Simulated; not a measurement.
# HfO₂ with one O vacancy: an atom moving towards a vacancy

A grid of calculations on HfO₂ with one O vacancy (14 atoms in the cell, cell charge +2), to see where the energy is lowest and how it rises around there.

Method: DFT PBE, scalar-relativistic, plane waves, PAW.

3 further runs of the same task are left out: 3 set aside as unsound or not needed.

**1. Starting point**

Symmetry: Fm-3m, No. 225, cubic system. Conventional cell: a = 5.098 Å, b = 5.098 Å, c = 5.098 Å, α = 90.00°, β = 90.00°, γ = 90.00°. Hf (site symmetry m-3m) has 8 O at 2.21 Å as nearest neighbours. O (site symmetry -43m) is surrounded by 4 Hf at 2.21 Å.

As a file:

```
CELL_PARAMETERS angstrom
0.00000 2.54907 2.54907
2.54907 0.00000 2.54907
2.54907 2.54907 0.00000
ATOMIC_POSITIONS crystal
Hf 0.00000 0.00000 0.00000
O 0.25000 0.25000 0.25000
O 0.75000 0.75000 0.75000
```

This cell was relaxed beforehand with the same method: volume 11.04 Å³/atom, gap on the mesh 3.75 eV.

**2. O vacancy, atom 13 moved a little way towards it, host rigid**

Input file input.yaml:

```yaml
crystal:
  lattice:
    - [-5.0981362878, 0.0, 0.0]
    - [-2.5490681439, 5.0981362878, -2.5490681439]
    - [-2.5490681439, -2.5490681439, -5.0981362878]
  atoms:
    - { symbol: Hf, position: [0.8, 0.8, 0.6] }
    - { symbol: Hf, position: [0.6, 0.6, 0.2] }
    - { symbol: Hf, position: [0.4, 0.4, 0.8] }
    - { symbol: Hf, position: [0.2, 0.2, 0.4] }
    - { symbol: Hf, position: [1.0, 0.0, 1.0] }
    - { symbol: O, position: [0.05, 0.3, 0.1] }
    - { symbol: O, position: [0.85, 0.1, 0.7] }
    - { symbol: O, position: [0.65, 0.9, 0.3] }
    - { symbol: O, position: [0.45, 0.7, 0.9] }
    - { symbol: O, position: [0.95, 0.7, 0.9] }
    - { symbol: O, position: [0.75, 0.5, 0.5] }
    - { symbol: O, position: [0.55, 0.3, 0.1] }
    - { symbol: O, position: [0.3003849889, 0.22, 0.64] }
    - { symbol: O, position: [0.15, 0.9, 0.3] }
total_charge: 2
basis:
  ecutwfc: 420
kpoints:
  mp_grid: { grid: [4, 4, 4] }
hamiltonian:
  xc: pbe
  pseudopotentials: { kind: paw, paw: { folder: soft_1 } }
scf:
  occupations: { method: gaussian, width: 0.05 }
output:
  forces: true
  stress: true
  eigenvalues: true
```

Launch:

```sh
> dft run input.yaml --threads 4 --pin off --max-ram 8192MiB --backend cpu --events-out ev --progress --plain --runs-dir out
```

The program printed (excerpt; [...] marks lines left out):

```text
Warning: RAYON_NUM_THREADS=4 ignored (pool sized by the plan → 4); use --threads N
[...]
Pseudopotentials: kind: paw
Pseudopotential: Hf, paw, valence charge 26, recommended cutoff 420 eV (normal), <dir>
Pseudopotential: O, paw, valence charge 6, recommended cutoff 420 eV (normal), <dir>
Functional definition: PBE
[...]
Crystal: 14 atoms, lattice volume = 165.632 Å³
Basis set: ecut = 420 eV, 3269 PW (Γ), exchange–correlation on 72×90×90 points (8 copies of the dense FFT grid, shifted against one another)
Bands: 110, of which v1, the nominal top of the filled ones, is band 91 counted from 1 (90 counted from 0)
Symmetry: 1 space group operations
Space group: P1 (ITA 1), of the structure as read, at distance tolerance 5.5e-5 Å
k-points: 36 of 64 (time reversal used)
[...]
SCF iter   1: F=—  HF=-83782.931207 eV  |F-HF|=—  |Δ(HF+E_count)|=         —  Δρ=1.38e-1  dr2=2.78e1  ethr=3.10e-3  ⟨swp⟩=5.4  Hψ=12498  notcnv=0  defer=185
[...]
SCF iter  13: F=-83771.504339 eV  HF=-83771.504339 eV  |F-HF|=1.97e-8  |Δ(HF+E_count)|=   9.69e-8  Δρ=3.16e-6  dr2=1.75e-8  ethr=5.49e-11  ⟨swp⟩=14.0  Hψ=21001  notcnv=0
[...]
SCF converged after 13 iterations
Free energy (F): -83771.504339 eV
[...]
E sigma→0 (E₀):  -83771.504339 eV
Fermi energy:    14.566597 eV
[...]
--- Forces (eV/Å), atoms counted from 1 ---
  atom   1  Hf     0.88349925     1.43550037    -1.06505531
  atom   2  Hf    -2.20200978     1.69553475     2.64694519
  atom   3  Hf    -3.21256281    -1.16662029    -3.70266266
  atom   4  Hf     5.36190117     0.30252050     6.14685668
  atom   5  Hf     1.06818146    -0.23424374    -1.48832794
  atom   6  O      0.30596379    -0.00541986     0.99104047
  atom   7  O      0.76901263    -0.92015988     0.01534224
  atom   8  O     -0.39925478    -0.32746830    -0.31980029
[...]
--- Stress (GPa, compression-positive) ---
       12.017012       2.421988       6.084167
        2.421988       4.872260       0.126247
        6.084167       0.126247      11.185939
  P = ⅓ Tr σ = 9.3584 GPa (93.584 kbar)
--- Band table (eV; the first three rows and the last of 36) ---
[...]
```

Run time: 27 s. Hardware: 4 threads of Arm Neoverse V1, shared host; peak memory 0.89 GiB.

**3. Setting up the map**

Atoms count from 1 in the order of the input.

An atom moved over a plane that holds its own site and a neighbouring vacancy.

- path of O13 from its site (0) to the vacancy (1), 2.549 Å: 9 values from −0.167 to 1.167
- shift of O13 across the path, along [1 0 0]: 7 values from −0.500 to 0.500 Å

Nothing else is relaxed (all other atoms held at the sites of the perfect crystal). Points are written as (first, second).

Below, 8 of the grid's runs; all are launched alike.

**4. The run at (0.500, −0.167 Å)**

input.yaml: that of step 2 with these lines changed.

```diff
@@ -18,3 +18,3 @@
     - { symbol: O, position: [0.55, 0.3, 0.1] }
-    - { symbol: O, position: [0.3003849889, 0.22, 0.64] }
+    - { symbol: O, position: [0.3326982235, 0.3, 0.6] }
     - { symbol: O, position: [0.15, 0.9, 0.3] }
@@ -34 +34,5 @@
   eigenvalues: true
+  write_density: true
+  write_potential: true
+  elf: true
+  volumetric_format: npy
```

Launch:

```sh
> dft run input.yaml --threads 4 --pin off --max-ram 8192MiB --backend cpu --events-out ev --progress --plain --runs-dir out
```

The program printed:

```text
Warning: RAYON_NUM_THREADS=4 ignored (pool sized by the plan → 4); use --threads N
Engine: dft, aarch64-unknown-linux-gnu
[... 4 set-up lines as earlier in the session ...]
  parameter kappa = 0.804
  parameter beta = 0.06672455060314922
  exchange = pbe_x(kappa = kappa, mu = beta*pi^2/3)
  correlation = pbe_c(beta = beta)
Crystal: 14 atoms, lattice volume = 165.632 Å³
Basis set: ecut = 420 eV, 3269 PW (Γ), exchange–correlation on 72×90×90 points (8 copies of the dense FFT grid, shifted against one another)
Bands: 110, of which v1, the nominal top of the filled ones, is band 91 counted from 1 (90 counted from 0)
[... 2 set-up lines as earlier in the session ...]
k-points: 36 of 64 (time reversal used)
Non-local potential: Hf, projectors of the file, l = 0: 3, l = 1: 2, l = 2: 2, l = 3: 3
Non-local potential: O, projectors of the file, l = 0: 2, l = 1: 2, l = 2: 1
PAW form: soft (Blöchl's): semilocal exchange-correlation on the pseudo side does not see the compensation charge
PAW one-centre angular grid: Hf, 590 points (default); XC on 64 Gauss nodes
PAW one-centre angular grid: O, 110 points (default); XC on 64 Gauss nodes
Initial density: superposition of atomic densities (chi_scale 0.1, normalization cell, long waves kept (reshape's long-wave potential 0.05 eV rms))
Initial wavefunctions: pseudopotential atomic-orbital guess
Functional: x = pbe(κ = 0.804, μ = 0.2195149727645171), c = pbe(β = 0.06672455060314922)
SCF iter   1: F=—  HF=-83782.348891 eV  |F-HF|=—  |Δ(HF+E_count)|=         —  Δρ=1.39e-1  dr2=2.87e1  ethr=3.10e-3  ⟨swp⟩=4.4  Hψ=14249  notcnv=0  defer=126
preconditioner: auto → Resta (q_TF=auto, 2.771 Å⁻¹)  ε∞=4.5  [insulator: Δε(μ)=1.534 eV  Ē_g=20.097 eV  σ=0.050 eV  W_gap=1.00  n_scr=62 (ndim 8)  ℏωp=37.8 eV  f_vac=0.001  D(μ)=0.00/eV (n_scr^D=0)  ε∞_Penn≈4.5]
SCF iter   2: F=—  HF=-83773.399514 eV  |F-HF|=—  |Δ(HF+E_count)|=    8.95e0  Δρ=6.06e-2  dr2=6.33e0  ethr=3.10e-3  ⟨swp⟩=3.0  Hψ=8377  notcnv=0  defer=419
SCF iter   3: F=—  HF=-83770.897589 eV  |F-HF|=—  |Δ(HF+E_count)|=    2.50e0  Δρ=3.25e-2  dr2=1.70e0  ethr=3.10e-3  ⟨swp⟩=2.1  Hψ=6996  notcnv=0  defer=421
SCF iter   4: F=—  HF=-83770.433485 eV  |F-HF|=—  |Δ(HF+E_count)|=   4.64e-1  Δρ=1.17e-2  dr2=1.68e-1  ethr=9.32e-4  ⟨swp⟩=3.0  Hψ=7408  notcnv=0  defer=421
SCF iter   5: F=—  HF=-83770.546539 eV  |F-HF|=—  |Δ(HF+E_count)|=   1.13e-1  Δρ=4.54e-3  dr2=2.98e-2  ethr=9.23e-5  ⟨swp⟩=2.0  Hψ=7522  notcnv=0  defer=424
SCF iter   6: F=—  HF=-83770.544369 eV  |F-HF|=—  |Δ(HF+E_count)|=   2.17e-3  Δρ=1.31e-3  dr2=2.60e-3  ethr=1.64e-5  ⟨swp⟩=2.1  Hψ=7061  notcnv=0  defer=421
SCF iter   7: F=—  HF=-83770.547091 eV  |F-HF|=—  |Δ(HF+E_count)|=   2.72e-3  Δρ=7.33e-4  dr2=8.58e-4  ethr=1.43e-6  ⟨swp⟩=2.1  Hψ=7085  notcnv=0  defer=421
SCF iter   8: F=—  HF=-83770.548544 eV  |F-HF|=—  |Δ(HF+E_count)|=   1.45e-3  Δρ=4.80e-4  dr2=3.11e-4  ethr=4.72e-7  ⟨swp⟩=2.0  Hψ=6776  notcnv=0  defer=421
SCF iter   9: F=—  HF=-83770.548400 eV  |F-HF|=—  |Δ(HF+E_count)|=   1.44e-4  Δρ=1.18e-4  dr2=1.50e-5  ethr=1.71e-7  ⟨swp⟩=2.5  Hψ=6733  notcnv=0  defer=421
SCF iter  10: F=—  HF=-83770.548201 eV  |F-HF|=—  |Δ(HF+E_count)|=   1.98e-4  Δρ=5.99e-5  dr2=4.64e-6  ethr=8.23e-9  ⟨swp⟩=2.2  Hψ=6927  notcnv=0  defer=421
SCF iter  11: F=—  HF=-83770.548201 eV  |F-HF|=—  |Δ(HF+E_count)|=   6.05e-8  Δρ=2.29e-5  dr2=7.68e-7  ethr=2.55e-9  ⟨swp⟩=2.1  Hψ=6830  notcnv=0  defer=421
SCF iter  12: F=—  HF=-83770.548202 eV  |F-HF|=—  |Δ(HF+E_count)|=   5.98e-7  Δρ=8.65e-6  dr2=1.29e-7  ethr=4.22e-10  ⟨swp⟩=2.2  Hψ=6817  notcnv=0  defer=421
SCF iter  13: F=-83770.548202 eV  HF=-83770.548202 eV  |F-HF|=3.88e-8  |Δ(HF+E_count)|=   1.82e-7  Δρ=4.56e-6  dr2=3.42e-8  ethr=5.49e-11  ⟨swp⟩=20.9  Hψ=40361  notcnv=0
SCF 1 converged in 13 iterations: F = -83770.548202 eV  dr2 = 3.42e-8
SCF converged after 13 iterations
Free energy (F): -83770.548202 eV
Harris-Foulkes:  -83770.548202 eV  (|F-HF|=3.88e-8)
Internal energy: -83770.548202 eV  (E = F + TS)
E sigma→0 (E₀):  -83770.548202 eV
Fermi energy:    14.678066 eV
--- Per-component energies (eV) ---
  E_band       = -170.172589
  E_kinetic    = 3502.152768
  E_local      = -35721.218278  (includes V_loc(G=0)·N_el)
  E_nonlocal   = 783.932242
  E_hartree    = 17008.169660
  E_xc         = -1954.233624
  E_vxc        = -2066.847852  (∫ρ·V_xc dr)
  E_paw        = -39952.661617  (= ΣΔE_a)
  E_vpaw       = -684.525577  (= ΣTr[D̂ρ^β])
  E_aug_tail   = 0.008148  (compensation charges beyond the density's cutoff)
  E_ewald      = -27436.697501
  E_smearing   = -0.000000  (= −TS)
  E_closure    = 0.000000  (closes the sum)
  E_deformation_potential = 45.180845  (in the stress; not in F)
  Σ components = -83770.548202   (vs F -83770.548202, Δ=0.00e0)
--- Forces (eV/Å), atoms counted from 1 ---
  atom   1  Hf     0.05135085     0.03931236    -0.22430478
  atom   2  Hf    -1.73894390     1.01954359     2.37902557
  atom   3  Hf    -9.14666160    -0.22984879   -10.92543441
  atom   4  Hf     3.88159054     0.36453181     4.22765106
  atom   5  Hf     1.80675972    -1.14707863    -2.27021426
  atom   6  O      0.04292647    -0.51938858     1.24702106
  atom   7  O     -0.44753356    -0.88036557     0.16448354
  atom   8  O     -0.37652016    -0.20716230    -1.07967801
  atom   9  O     -0.37953223     2.84509268    -0.10195499
  atom  10  O      0.55455243     0.27538556     0.97407254
  atom  11  O     -0.78298365     0.88736204    -0.02251425
  atom  12  O     -0.23861132    -0.00964412    -1.66937028
  atom  13  O      6.72801961    -0.02997917     7.47587135
  atom  14  O      0.04558637    -2.40775188    -0.17466473
  max |Σ_I F_I| component: 1.06e-5 eV/Å
--- Stress (GPa, compression-positive) ---
       16.886624       1.463950      11.300192
        1.463950       5.620332      -1.437041
       11.300192      -1.437041      17.639984
  P = ⅓ Tr σ = 13.3823 GPa (133.823 kbar)
--- Band table (eV; the first three rows and the last of 36) ---
  k-point 0: bands = ["-47.8386", "-47.1356", "-47.1273", "-46.6946", "-46.0017", "-16.7022", "-16.3149", "-16.3107", "-15.9324", "-15.8585", "-15.8496", "-15.7820", "-15.7211", "-15.6958", "-15.6209", "-15.4409", "-15.4063", "-15.3230", "-14.7969", "-14.6898", "-4.3792", "-3.2330", "-2.8410", "-2.7864", "-2.7574", "-2.6864", "-2.4994", "-2.3673", "-1.8848", "2.2029", "2.2221", "2.2265", "2.2979", "2.2994", "2.3990", "2.4166", "2.9531", "2.9621", "2.9638", "2.9676", "2.9706", "2.9744", "2.9921", "2.9980", "3.0056", "3.0135", "3.0467", "3.0519", "3.0629", "3.1035", "3.4459", "3.4486", "3.4630", "3.4794", "3.4973", "3.4983", "3.5082", "4.2129", "4.2322", "4.2440", "4.2590", "4.2665", "4.2792", "4.2857", "8.6662", "8.8847", "8.9463", "9.0131", "9.1081", "9.1969", "9.5556", "9.8077", "9.8955", "9.9485", "10.0842", "10.2591", "10.4435", "11.2304", "11.3992", "11.6101", "11.6549", "12.0061", "12.3962", "12.4890", "12.5443", "12.9634", "13.1804", "13.2313", "13.4415", "13.5851", "13.8108", "15.4115", "17.6691", "17.7457", "18.0453", "18.2512", "18.4683", "18.7126", "19.0217", "19.1334", "19.3687", "19.6212", "19.8889", "20.3664", "20.8817", "20.9430", "21.2337", "21.4988", "21.5395", "21.5964"]
  k-point 1: bands = ["-47.8386", "-47.1356", "-47.1273", "-46.6946", "-46.0017", "-16.7028", "-16.3165", "-16.3087", "-15.9184", "-15.8807", "-15.8441", "-15.7768", "-15.7270", "-15.6822", "-15.6170", "-15.4525", "-15.4137", "-15.3204", "-14.7946", "-14.6919", "-4.1846", "-3.2967", "-3.0602", "-2.8352", "-2.6934", "-2.6296", "-2.4592", "-2.3757", "-1.9475", "2.2025", "2.2221", "2.2263", "2.2973", "2.2988", "2.3993", "2.4155", "2.9534", "2.9619", "2.9640", "2.9674", "2.9704", "2.9738", "2.9918", "2.9973", "3.0060", "3.0139", "3.0468", "3.0523", "3.0627", "3.0978", "3.4461", "3.4479", "3.4626", "3.4797", "3.4946", "3.4977", "3.5067", "4.2137", "4.2317", "4.2436", "4.2589", "4.2647", "4.2792", "4.2847", "8.3820", "8.8913", "8.9648", "9.0721", "9.2258", "9.3533", "9.4725", "9.6131", "9.8402", "10.1524", "10.5191", "10.5888", "10.7951", "10.9668", "11.2083", "11.5767", "11.7030", "11.8976", "12.0992", "12.3894", "12.5084", "12.8238", "13.0729", "13.2090", "13.4822", "13.6085", "13.7993", "15.6325", "17.5290", "17.8039", "18.1579", "18.3176", "18.4412", "18.8686", "18.9546", "19.2626", "19.3840", "19.5722", "20.0428", "20.4144", "20.8439", "21.0110", "21.1333", "21.2627", "21.5763", "21.7975"]
  k-point 2: bands = ["-47.8386", "-47.1356", "-47.1273", "-46.6946", "-46.0017", "-16.7035", "-16.3216", "-16.3030", "-15.9015", "-15.8909", "-15.8553", "-15.7749", "-15.7168", "-15.6774", "-15.6110", "-15.4750", "-15.4150", "-15.3174", "-14.7921", "-14.6939", "-3.7623", "-3.6351", "-3.2265", "-2.7964", "-2.7053", "-2.5396", "-2.4746", "-2.3727", "-2.0167", "2.2021", "2.2221", "2.2261", "2.2959", "2.2990", "2.3995", "2.4144", "2.9537", "2.9614", "2.9644", "2.9673", "2.9699", "2.9734", "2.9914", "2.9968", "3.0063", "3.0143", "3.0468", "3.0528", "3.0625", "3.0923", "3.4465", "3.4472", "3.4622", "3.4800", "3.4920", "3.4969", "3.5057", "4.2144", "4.2318", "4.2433", "4.2587", "4.2623", "4.2792", "4.2842", "8.2519", "8.7957", "8.8812", "8.9588", "9.1182", "9.5456", "9.7273", "9.8392", "10.1669", "10.4079", "10.6065", "10.7520", "10.9048", "11.0361", "11.1207", "11.3720", "11.5132", "11.6011", "11.6553", "12.2978", "12.6079", "12.8196", "12.9521", "13.1408", "13.6018", "13.7313", "13.7692", "15.7500", "17.5319", "17.8296", "18.2485", "18.3551", "18.5529", "18.7558", "18.8909", "19.2664", "19.4882", "19.8690", "19.9395", "20.3855", "20.5715", "20.9986", "21.3740", "21.3948", "21.4674", "21.7786"]
  k-point 35: bands = ["-47.8386", "-47.1343", "-47.1285", "-46.6946", "-46.0017", "-16.7045", "-16.3221", "-16.3096", "-15.9180", "-15.8826", "-15.8393", "-15.7937", "-15.7019", "-15.6835", "-15.6192", "-15.4590", "-15.4263", "-15.3126", "-14.8013", "-14.6819", "-3.7001", "-3.3540", "-3.1448", "-3.0113", "-2.7474", "-2.6545", "-2.5589", "-2.2664", "-2.2014", "2.2020", "2.2211", "2.2273", "2.2962", "2.2980", "2.3997", "2.4123", "2.9575", "2.9597", "2.9619", "2.9663", "2.9726", "2.9767", "2.9920", "2.9928", "3.0057", "3.0129", "3.0469", "3.0516", "3.0634", "3.0806", "3.4466", "3.4483", "3.4621", "3.4813", "3.4899", "3.4956", "3.5028", "4.2142", "4.2304", "4.2408", "4.2594", "4.2635", "4.2788", "4.2821", "8.8384", "8.9490", "9.3744", "9.4165", "9.6219", "9.6807", "9.8215", "10.0579", "10.0645", "10.1514", "10.4992", "10.6312", "10.7374", "10.9507", "11.2824", "11.3951", "11.4473", "11.7812", "11.9811", "12.0689", "12.3402", "12.4088", "12.4717", "12.5494", "13.0513", "13.1669", "13.2920", "16.0675", "17.5850", "17.8129", "18.0447", "18.5668", "18.6906", "18.7612", "18.9575", "19.1743", "19.3100", "19.3940", "19.8261", "20.3120", "20.8107", "21.0885", "21.2643", "21.4573", "21.6556", "21.9435"]
```

Wall time 41 s (4 threads of Arm Neoverse V1, shared host); peak memory 0.91 GiB.

Density in a lattice plane of the grid's cell (edges 5.10 and 6.24 Å, at 0.600 of the third edge), which holds Hf and O.

Values in e/Å³, 12 rows by 10 columns:
```
 0.21  0.11  0.05  0.03  0.04  0.09  0.53  3.26  2.98  0.54
 0.26  0.06  0.03  0.02  0.03  0.07  0.65 13.99 39.87  6.34
 0.64  0.08  0.04  0.02  0.03  0.06  0.22  3.51 29.07 14.08
 0.40  0.09  0.05  0.03  0.05  0.12  0.25  0.43  1.60  1.93
 0.10  0.07  0.06  0.06  0.08  0.23  0.76  0.96  0.41  0.20
 0.07  0.10  0.18  0.18  0.16  0.27  1.00  2.26  0.94  0.20
 0.09  0.21  0.86  1.42  0.64  0.32  0.42  0.94  0.76  0.23
 0.11  0.25  1.77  6.83  3.75  0.54  0.20  0.22  0.25  0.16
 0.20  0.24  0.75  4.23  4.86  0.88  0.17  0.17  0.30  0.27
 0.52  0.29  0.25  0.55  0.90  0.43  0.14  0.23  0.91  1.24
 1.02  0.29  0.12  0.10  0.14  0.12  0.09  0.18  0.83  2.07
 0.62  0.23  0.08  0.05  0.06  0.07  0.13  0.24  0.36  0.70
```
Columns run along the first of these edges and rows up along the second, over one cell in 10 and 12 even steps from the bottom left corner. Atoms in the plane (fractional): Hf at (0.80, 0.80), O at (0.33, 0.30).

ELF in the same plane.

Ten even steps from '0' (0.02) to '9' (0.86):
```
44310000000014553224
11100000000137998631
00000000000048999973
20000000000026999996
40000000000003799998
30000000001111368987
10000000013444223554
00000000024678752110
00011100013789987410
00134420001589998741
01367874200258998751
01489998621015787641
00389867862001233310
00159854796200001100
00026986798410123321
11002689998410367875
52100257876310378998
85200012443100368999
87410000110000147899
86420000000000012578
```
Columns run along the first of these edges and rows up along the second, over one cell in 20 and 20 even steps from the bottom left corner. Atoms in the plane (fractional): Hf at (0.80, 0.80), O at (0.33, 0.30).

Both are smooth fields of the valence electrons: close to the nuclei they are not physical.

The highest ELF values outside the cores: 0.84 in the shell around O, 0.6 Å from O; 0.84 beside O, off the lines to its neighbours, 0.6 Å from O.

**5. The same system, input altered**

input.yaml: that of step 4 with these lines changed.

```diff
@@ -6,3 +6,3 @@
   atoms:
-    - { symbol: Hf, position: [0.8, 0.8, 0.6] }
+    - { symbol: Hf, position: [0.8, 0.8, 0.6], spin: 2.0 }
     - { symbol: Hf, position: [0.6, 0.6, 0.2] }
@@ -30,9 +30,6 @@
   occupations: { method: gaussian, width: 0.05 }
+  max_iter: 50
 output:
   forces: true
+  eigenvalues: true
   stress: true
-  eigenvalues: true
-  write_density: true
-  write_potential: true
-  elf: true
-  volumetric_format: npy
```

Launch:

```sh
> dft run input.yaml --threads 4 --pin off --max-ram 8192MiB --backend cpu --events-out ev --progress --plain --runs-dir out
```

The program printed:

```text
Error: inconsistent input (magnetization.spin_polarized): false but per-atom `spin:`, `per_species`, `initial_magnetization`, `magnetic_field`, or `spin_locking` is set
```

Run time: 0.03 s. Hardware: 4 threads of Arm Neoverse V1, shared host; peak memory 0.031 GiB.

**6. Why it ended so**

The run ended at the input check. It says: «inconsistent input (magnetization.spin_polarized): false but per-atom `spin:`, `per_species`, `initial_magnetization`, `magnetic_field`, or `spin_locking` is set»

The atoms carry spins in the input while the run has one spin channel.

The cure: switch spin polarisation on, or remove the moments.

(Part 1 of 2 ends here.)
